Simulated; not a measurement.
# Ni3P (Nickelphosphide): relaxation and properties

The task, for Ni3P (Nickelphosphide): find the equilibrium cell and compute bands, density of states and charges.

Program: an electronic-structure code. Level of theory: DFT LDA, scalar-relativistic, plane waves, PAW. These are calculated values, not measurements.

### 1 The starting structure

It takes space group I-4 (No. 82, tetragonal). Conventional cell: a = 8.950 Å, b = 8.950 Å, c = 4.385 Å, α = 90.00°, β = 90.00°, γ = 90.00°. Ni (site symmetry 1) has 2 P at 2.21 to 2.25 Å and 12 Ni at 2.46 to 2.93 Å in its first shell of neighbours. Ni (site symmetry 1) is surrounded by 4 P at 2.27 to 2.34 Å and 7 Ni at 2.48 to 2.64 Å. Ni (site symmetry 1) has 3 P at 2.23 to 2.36 Å and 10 Ni at 2.51 to 2.82 Å in its first shell of neighbours. P (site symmetry 1) has 9 Ni at 2.21 to 2.36 Å in its first shell of neighbours.

Structure file:

```cif
data_structure
_symmetry_space_group_name_H-M 'I-4'
_symmetry_Int_Tables_number 82
_cell_length_a 8.9499
_cell_length_b 8.9499
_cell_length_c 4.3850
_cell_angle_alpha 90.000
_cell_angle_beta 90.000
_cell_angle_gamma 90.000
_cell_volume 351.24
loop_
_atom_site_label
_atom_site_type_symbol
_atom_site_symmetry_multiplicity
_atom_site_Wyckoff_symbol
_atom_site_fract_x
_atom_site_fract_y
_atom_site_fract_z
_atom_site_occupancy
Ni1 Ni 8 g 0.07830 0.88680 0.75200 1
Ni2 Ni 8 g 0.86510 0.46900 0.52800 1
Ni3 Ni 8 g 0.16770 0.77990 0.25000 1
P1 P 8 g 0.78690 0.45420 0.02000 1
```

Source of the structure: the Crystallography Open Database.

### 2 A first look at the start

The input, input.yaml:

```yaml
crystal:
  lattice:
    - [-4.47495, 4.47495, 2.1925]
    - [4.47495, -4.47495, 2.1925]
    - [4.47495, 4.47495, -2.1925]
  atoms:
    - { symbol: Ni, position: [0.3612, 0.3263, 0.1915] }
    - { symbol: Ni, position: [0.6737, 0.8652, 0.0349] }
    - { symbol: Ni, position: [0.1348, 0.1697, 0.8085] }
    - { symbol: Ni, position: [0.8303, 0.6388, 0.9651] }
    - { symbol: Ni, position: [0.003, 0.3371, 0.3961] }
    - { symbol: Ni, position: [0.6629, 0.059, 0.6659] }
    - { symbol: Ni, position: [0.941, 0.6069, 0.6039] }
    - { symbol: Ni, position: [0.3931, 0.997, 0.3341] }
    - { symbol: Ni, position: [0.9701, 0.9177, 0.3878] }
    - { symbol: Ni, position: [0.0823, 0.4701, 0.0524] }
    - { symbol: Ni, position: [0.5299, 0.5823, 0.6122] }
    - { symbol: Ni, position: [0.4177, 0.0299, 0.9476] }
    - { symbol: P, position: [0.5258, 0.7669, 0.3327] }
    - { symbol: P, position: [0.2331, 0.5658, 0.7589] }
    - { symbol: P, position: [0.4342, 0.1931, 0.6673] }
    - { symbol: P, position: [0.8069, 0.4742, 0.2411] }
basis:
  ecutwfc: 420
kpoints:
  mp_grid: { grid: [4, 4, 4] }
hamiltonian:
  xc: lda
scf:
  occupations: { method: gaussian, width: 0.1 }
output:
  forces: true
  stress: true
  eigenvalues: true
```

On the command line:

```console
$ dft run input.yaml --threads 8 --pin off --max-ram 22528MiB --backend cpu --events-out ev --progress --plain --runs-dir out
```

Log, cut to the lines that bear on the results:

```text
[...]
SCF converged after 9 iterations
Free energy (F): -72192.397412 eV
[...]
E sigma→0 (E₀):  -72192.374182 eV
Entropy (-TS):   -0.046460 eV (-2.904 meV/atom)
Fermi energy:    17.112075 eV
[...]
--- Forces (eV/Å), atoms counted from 1 ---
  atom   1  Ni    -0.01448561    -0.11462405    -0.18020873
  atom   2  Ni    -0.11462405     0.01448561     0.18020873
  atom   3  Ni     0.01448561     0.11462405    -0.18020873
  atom   4  Ni     0.11462405    -0.01448561     0.18020873
  atom   5  Ni    -0.02630589     0.01096534     0.09781059
  atom   6  Ni     0.01096534     0.02630589    -0.09781059
  atom   7  Ni     0.02630589    -0.01096534     0.09781059
  atom   8  Ni    -0.01096534    -0.02630589    -0.09781059
[...]
--- Stress (GPa, compression-positive) ---
      -14.324953      -0.000000       0.000000
        0.000000     -14.324953       0.000000
        0.000000       0.000000     -13.958525
  P = ⅓ Tr σ = -14.2028 GPa (-142.028 kbar)
--- Band table (eV; the first three rows and the last of 14) ---
[...]
```

It took 30 s on 8 threads of AMD EPYC (Zen 3), shared host; peak memory 1.2 GiB.

Read-out: pressure -14.2 GPa, largest force 0.32 eV/Å, gap on this mesh none (metal). Stress or forces are large, so a loose relaxation on a coarse mesh comes first.

### 3 Rough relaxation on the coarse mesh

input.yaml: that of step 2 with these lines changed.

```diff
@@ -25,3 +25,3 @@
 kpoints:
-  mp_grid: { grid: [4, 4, 4] }
+  mp_grid: { grid: [6, 6, 6] }
 hamiltonian:
@@ -34 +34,6 @@
   eigenvalues: true
+relax:
+  adjacent_minimum: "off"
+  f_tol: 0.05
+  max_steps: 80
+  cell: { stress_tol: 0.5 }
```

On the command line:

```console
$ dft run input.yaml --threads 8 --pin off --max-ram 22528MiB --backend cpu --events-out ev --progress --plain --runs-dir out
```

Log:

```text
Warning: RAYON_NUM_THREADS=8 ignored (pool sized by the plan → 8); use --threads N
Engine: dft, x86_64-unknown-linux-gnu
Pseudopotentials: kind: paw
Pseudopotential: Ni, paw, valence charge 18, recommended cutoff 420 eV (normal), Ni.paw
Pseudopotential: P, paw, valence charge 5, recommended cutoff 420 eV (normal), P.paw
Functional definition: SPW92
  exchange = slater_x
  correlation = pw_c
Crystal: 16 atoms, lattice volume = 175.621 Å³
Basis set: ecut = 420 eV, 3411 PW (Γ)
Bands: 142, of which v1, the nominal top of the filled ones, is band 118 counted from 1 (117 counted from 0)
Symmetry: 4 space group operations
Space group: I-4 (ITA 82), of the structure as read, at distance tolerance 5.6e-5 Å
k-points: 36 of 216 (time reversal used)
Non-local potential: Ni, projectors of the file, l = 0: 3, l = 1: 2, l = 2: 3, l = 3: 1
Non-local potential: P, projectors of the file, l = 0: 2, l = 1: 2, l = 2: 2
PAW form: soft (Blöchl's): semilocal exchange-correlation on the pseudo side does not see the compensation charge
PAW frozen core: Ni, regenerated for the run's functional, and the local potential with it (the file was generated under x = pbe(κ = 0.804, μ = 0.2195149727645171), c = pbe(β = 0.06672455060314922))
PAW frozen core: P, regenerated for the run's functional, and the local potential with it (the file was generated under x = pbe(κ = 0.804, μ = 0.2195149727645171), c = pbe(β = 0.06672455060314922))
PAW one-centre angular grid: Ni, 590 points (default); XC on 64 Gauss nodes
PAW one-centre angular grid: P, 110 points (default); XC on 64 Gauss nodes
Initial density: superposition of atomic densities (neutral atoms: chi_scale 0, normalization atom), corrected by the library's trained network
Initial wavefunctions: pseudopotential atomic-orbital guess
Functional: x = slater, c = lda
SCF iter   1: F=—  HF=-72192.458189 eV  |F-HF|=—  |Δ(HF+E_count)|=         —  Δρ=2.13e-2  dr2=3.65e-1  ethr=1.77e-3  ⟨swp⟩=5.0  Hψ=17999  notcnv=0  defer=49
preconditioner: auto → Kerker (q_TF=auto, 2.866 Å⁻¹)  [metal: Δε(μ)=0.008 eV  Ē_g=7.594 eV  σ=0.100 eV  W_gap=0.04  n_scr=58 (ndim 8)  ℏωp=33.2 eV  f_vac=0.000  D(μ)=10.09/eV (n_scr^D=102)]
SCF iter   2: F=—  HF=-72192.384436 eV  |F-HF|=—  |Δ(HF+E_count)|=   7.38e-2  Δρ=5.41e-3  dr2=3.28e-2  ethr=1.55e-4  ⟨swp⟩=2.6  Hψ=9529  notcnv=0  defer=561
SCF iter   3: F=—  HF=-72192.379724 eV  |F-HF|=—  |Δ(HF+E_count)|=   4.71e-3  Δρ=2.06e-3  dr2=9.26e-3  ethr=1.39e-5  ⟨swp⟩=1.4  Hψ=4700  notcnv=0  defer=561
SCF iter   4: F=—  HF=-72192.378046 eV  |F-HF|=—  |Δ(HF+E_count)|=   1.68e-3  Δρ=5.08e-4  dr2=1.01e-3  ethr=3.92e-6  ⟨swp⟩=2.1  Hψ=6170  notcnv=0  defer=561
SCF iter   5: F=—  HF=-72192.377896 eV  |F-HF|=—  |Δ(HF+E_count)|=   1.50e-4  Δρ=1.19e-4  dr2=4.71e-5  ethr=4.29e-7  ⟨swp⟩=2.0  Hψ=5589  notcnv=0  defer=561
SCF iter   6: F=—  HF=-72192.377945 eV  |F-HF|=—  |Δ(HF+E_count)|=   4.88e-5  Δρ=5.48e-5  dr2=7.30e-6  ethr=2.00e-8  ⟨swp⟩=2.0  Hψ=7973  notcnv=0  defer=561
SCF iter   7: F=—  HF=-72192.377945 eV  |F-HF|=—  |Δ(HF+E_count)|=   2.86e-8  Δρ=2.33e-5  dr2=1.52e-6  ethr=3.09e-9  ⟨swp⟩=2.0  Hψ=5344  notcnv=0  defer=561
SCF iter   8: F=—  HF=-72192.377945 eV  |F-HF|=—  |Δ(HF+E_count)|=   1.80e-7  Δρ=9.54e-6  dr2=1.69e-7  ethr=6.44e-10  ⟨swp⟩=2.0  Hψ=7454  notcnv=0  defer=561
SCF iter   9: F=-72192.377945 eV  HF=-72192.377945 eV  |F-HF|=1.09e-8  |Δ(HF+E_count)|=   1.76e-8  Δρ=2.85e-6  dr2=1.16e-8  ethr=4.24e-11  ⟨swp⟩=9.1  Hψ=24074  notcnv=0
SCF 1 converged in 9 iterations: F = -72192.377945 eV  dr2 = 1.16e-8
relax step   1: F+E_penalty+E_count = -72192.37794479 eV  Δ(F+E_penalty+E_count) = +0.000e0 eV  max|allowed force component| = 2.277e-1 eV/Å  Δτ_max = 0.0000 Å  P = -14.186 GPa  Ω = 175.621 Å³  (9 SCF iters, dr2 threshold 1.00e-7 eV, accepted)
[... 14 lines left out ...]
relax step   2: F+E_penalty+E_count = -72192.85094781 eV  Δ(F+E_penalty+E_count) = -4.730e-1 eV  max|allowed force component| = 1.803e-1 eV/Å  Δτ_max = 0.0225 Å  P = -6.908 GPa  Ω = 168.997 Å³  energy of the carried Pulay correction = +4.221e-3 eV  (7 SCF iters, dr2 threshold 1.60e-6 eV, accepted)
[... 12 lines left out ...]
relax step   3: F+E_penalty+E_count = -72192.97790977 eV  Δ(F+E_penalty+E_count) = -1.270e-1 eV  max|allowed force component| = 6.342e-2 eV/Å  Δτ_max = 0.0220 Å  P = +1.278 GPa  Ω = 163.078 Å³  energy of the carried Pulay correction = +8.134e-3 eV  (7 SCF iters, dr2 threshold 1.60e-6 eV, accepted)
[... 11 lines left out ...]
relax step   4: F+E_penalty+E_count = -72192.98427659 eV  Δ(F+E_penalty+E_count) = -6.367e-3 eV  max|allowed force component| = 2.665e-2 eV/Å  Δτ_max = 0.0124 Å  P = +0.025 GPa  Ω = 163.941 Å³  energy of the carried Pulay correction = +7.554e-3 eV  (6 SCF iters, dr2 threshold 1.60e-6 eV, accepted)
[... 11 lines left out ...]
relax step   5: F+E_penalty+E_count = -72192.97764088 eV  Δ(F+E_penalty+E_count) = +6.636e-3 eV  max|allowed force component| = 2.694e-2 eV/Å  Δτ_max = 0.0000 Å  P = +0.011 GPa  Ω = 163.941 Å³  stress off target by 4.61e-2 GPa  SCF on the basis re-selected at this cell (its energy is not comparable with the rows above)  (6 SCF iters)
basis re-selected at this cell: Δ(F+E_penalty+E_count) = +6.636e-3 eV, ΔP = -0.014 GPa vs the last step (what re-selecting the basis moved, of the pressure what is left beyond the Pulay correction that the steps carried, after the strain that the cell walked since its last selection, with what the two solves' SCF thresholds leave and, on support functions, any second-order correction that the steps lacked; it is no measure of the basis error at this ecutwfc). This SCF's stress stands 4.61e-2 GPa from its target on what of the cell is left free (relax.cell.stress_tol is 5.00e-1 GPa) and its largest allowed force component is 2.69e-2 eV/Å (relax.f_tol is 5.00e-2 eV/Å): within both
SCF converged after 6 iterations
Free energy (F): -72192.977641 eV
Harris-Foulkes:  -72192.977641 eV  (|F-HF|=2.78e-9)
Internal energy: -72192.931406 eV  (E = F + TS)
E sigma→0 (E₀):  -72192.954523 eV
Entropy (-TS):   -0.046235 eV (-2.890 meV/atom)
Fermi energy:    18.699879 eV
--- Per-component energies (eV) ---
  E_band       = -3110.817617
  E_kinetic    = 3748.968755
  E_local      = -44151.335434  (includes V_loc(G=0)·N_el)
  E_nonlocal   = 7831.346827
  E_hartree    = 18721.479630
  E_xc         = -1284.025834
  E_vxc        = -1589.426930  (∫ρ·V_xc dr)
  E_paw        = -20947.087997  (= ΣΔE_a)
  E_vpaw       = -6393.336425  (= ΣTr[D̂ρ^β])
  E_aug_tail   = 0.005247  (compensation charges beyond the density's cutoff)
  E_ewald      = -36117.961451
  E_core_change = 5.678851  (= ΣΔE_core)
  E_smearing   = -0.046235  (= −TS)
  E_closure    = 0.000000  (closes the sum)
  Σ components = -72192.977641   (vs F -72192.977641, Δ=0.00e0)
--- Forces (eV/Å), atoms counted from 1 ---
  atom   1  Ni    -0.01394320    -0.00199591    -0.00724156
  atom   2  Ni    -0.00199591     0.01394320     0.00724156
  atom   3  Ni     0.01394320     0.00199591    -0.00724156
  atom   4  Ni     0.00199591    -0.01394320     0.00724156
  atom   5  Ni    -0.01168534     0.00067386     0.00160135
  atom   6  Ni     0.00067386     0.01168534    -0.00160135
  atom   7  Ni     0.01168534    -0.00067386     0.00160135
  atom   8  Ni    -0.00067386    -0.01168534    -0.00160135
  atom   9  Ni     0.00548518     0.00236406     0.01428109
  atom  10  Ni     0.00236406    -0.00548518    -0.01428109
  atom  11  Ni    -0.00548518    -0.00236406     0.01428109
  atom  12  Ni    -0.00236406     0.00548518    -0.01428109
  atom  13  P      0.02693897     0.00347290    -0.00932804
  atom  14  P      0.00347290    -0.02693897     0.00932804
  atom  15  P     -0.02693897    -0.00347290    -0.00932804
  atom  16  P     -0.00347290     0.02693897     0.00932804
  max |Σ_I F_I| component: 3.47e-17 eV/Å
--- Stress (GPa, compression-positive) ---
        0.039614       0.000000       0.000000
       -0.000000       0.039614       0.000000
        0.000000       0.000000      -0.046053
  P = ⅓ Tr σ = 0.0111 GPa (0.111 kbar)
--- Band table (eV; the first three rows and the last of 36) ---
  k-point 0: bands = ["-84.1280", "-84.1190", "-84.1147", "-84.1147", "-83.8954", "-83.8953", "-83.8897", "-83.8897", "-83.6638", "-83.6571", "-83.6501", "-83.6501", "-45.1334", "-45.0919", "-45.0919", "-45.0684", "-44.9895", "-44.9846", "-44.9846", "-44.9529", "-44.9369", "-44.9235", "-44.9235", "-44.9114", "-44.9098", "-44.9080", "-44.8417", "-44.8417", "-44.7503", "-44.7503", "-44.7491", "-44.7490", "-44.6947", "-44.6947", "-44.6933", "-44.6772", "-44.5787", "-44.5549", "-44.5549", "-44.5462", "-44.4984", "-44.4885", "-44.4885", "-44.4820", "-44.3440", "-44.3239", "-44.2487", "-44.2487", "4.1472", "6.0698", "6.0698", "6.7433", "10.2788", "10.6301", "11.7383", "11.7383", "12.6059", "12.6059", "12.8130", "13.2783", "13.2980", "13.2980", "13.3068", "13.5138", "14.1865", "14.5674", "14.6186", "14.7555", "14.7555", "14.7660", "14.9537", "15.0004", "15.0004", "15.1740", "15.1740", "15.3142", "15.5205", "15.5306", "15.5406", "15.5499", "15.5499", "15.8117", "15.9472", "15.9507", "16.0912", "16.0912", "16.2051", "16.2051", "16.3168", "16.4525", "16.5363", "16.7026", "16.7172", "16.7172", "16.8110", "16.9447", "17.0229", "17.0229", "17.0419", "17.2242", "17.2242", "17.2646", "17.2787", "17.4709", "17.5236", "17.5236", "17.6312", "17.6516", "17.7495", "17.7495", "17.8948", "18.0728", "18.1214", "18.1214", "18.2043", "18.7240", "18.7780", "18.7780", "19.2256", "19.2256", "19.5480", "19.6422", "19.6941", "19.6941", "20.3306", "22.2616", "22.3834", "22.3834", "23.1245", "23.5388", "24.5096", "24.9878", "25.1179", "25.1179", "25.3126", "25.6357", "25.6357", "25.9819", "26.2690", "26.2690", "26.7186", "26.7186"]
[... 3 lines left out ...]
--- Relaxed structure (4 steps of the walk, 4 accepted, 1 SCFs on fresh bases) ---
  F+E_penalty+E_count = -72192.97764088 eV   max|allowed force component| = 2.694e-2 eV/Å   (the final SCF, on the basis selected at the relaxed cell)
  cell:  # Å, volume = 163.9415 Å³
    - [-4.376241493281718, 4.376241493281718, 2.1400617325187943]
    - [4.376241493281718, -4.376241493281718, 2.1400617325187943]
    - [4.376241493281718, 4.376241493281718, -2.1400617325187943]
  atoms:
    - { symbol: Ni, position: [0.35264707219947034, 0.3173803743425193, 0.18881006310349233] }
    - { symbol: Ni, position: [0.6826196256574808, 0.871429688760973, 0.03526669785695101] }
    - { symbol: Ni, position: [0.128570311239027, 0.16383700909597798, 0.8111899368965076] }
    - { symbol: Ni, position: [0.836162990904022, 0.6473529278005296, 0.9647333021430489] }
    - { symbol: Ni, position: [0.008377104394685853, 0.3412816005958039, 0.39819930906648926] }
    - { symbol: Ni, position: [0.6587183994041961, 0.056917708470685335, 0.6670955037988819] }
    - { symbol: Ni, position: [0.9430822915293147, 0.6101777953281967, 0.6018006909335107] }
    - { symbol: Ni, position: [0.3898222046718033, 0.9916228956053139, 0.33290449620111806] }
    - { symbol: Ni, position: [0.9756071739126737, 0.9235174764882912, 0.3886337402694276] }
    - { symbol: Ni, position: [0.07648252351170881, 0.4651162637811364, 0.052089697424382575] }
    - { symbol: Ni, position: [0.5348837362188634, 0.5869734336432462, 0.6113662597305722] }
    - { symbol: Ni, position: [0.4130265663567537, 0.024392826087326125, 0.9479103025756173] }
    - { symbol: P, position: [0.5282476855875221, 0.7651554400228704, 0.3333164151951258] }
    - { symbol: P, position: [0.23484455997712964, 0.5681609751722553, 0.7630922455646517] }
    - { symbol: P, position: [0.43183902482774433, 0.19493127039239627, 0.6666835848048741] }
    - { symbol: P, position: [0.8050687296076038, 0.4717523144124779, 0.23690775443534826] }
```

It took 5.8 min on 8 threads of AMD EPYC (Zen 3), shared host; peak memory 1.7 GiB.

Relaxation path:

| step | E - E(step 1) (eV/cell) | largest force component (eV/Å) | pressure (GPa) | volume (Å³) |
| --- | --- | --- | --- | --- |
| 1 | 0.0000 | 0.2277 | -14.19 | 175.62 |
| 2 | -0.4730 | 0.1803 | -6.91 | 169.00 |
| 3 | -0.6000 | 0.0634 | 1.28 | 163.08 |
| 4 | -0.6063 | 0.0267 | 0.03 | 163.94 |
| 5 | -0.5997 | 0.0269 | 0.01 | 163.94 |

Step 1 is the start. Step 5 repeats the geometry before it on a plane-wave basis chosen anew for that cell, so its energy need not be comparable with the rows above.

Lengths and angles in the start's conventional setting:

|  | before | after | change |
| --- | --- | --- | --- |
| a (Å) | 8.950 | 8.752 | -2.2 % |
| b (Å) | 8.950 | 8.752 | -2.2 % |
| c (Å) | 4.385 | 4.280 | -2.4 % |
| volume (Å³/atom) | 10.98 | 10.25 | -6.7 % |
| shortest distance (Å) | 2.210 | 2.165 | -2.0 % |
| space group (0.01 Å) | I-4 | I-4 | same |

Forces and stress were held to the start's 4 operations: a distortion of lower symmetry was not tested.

[end of part 1 of 3]
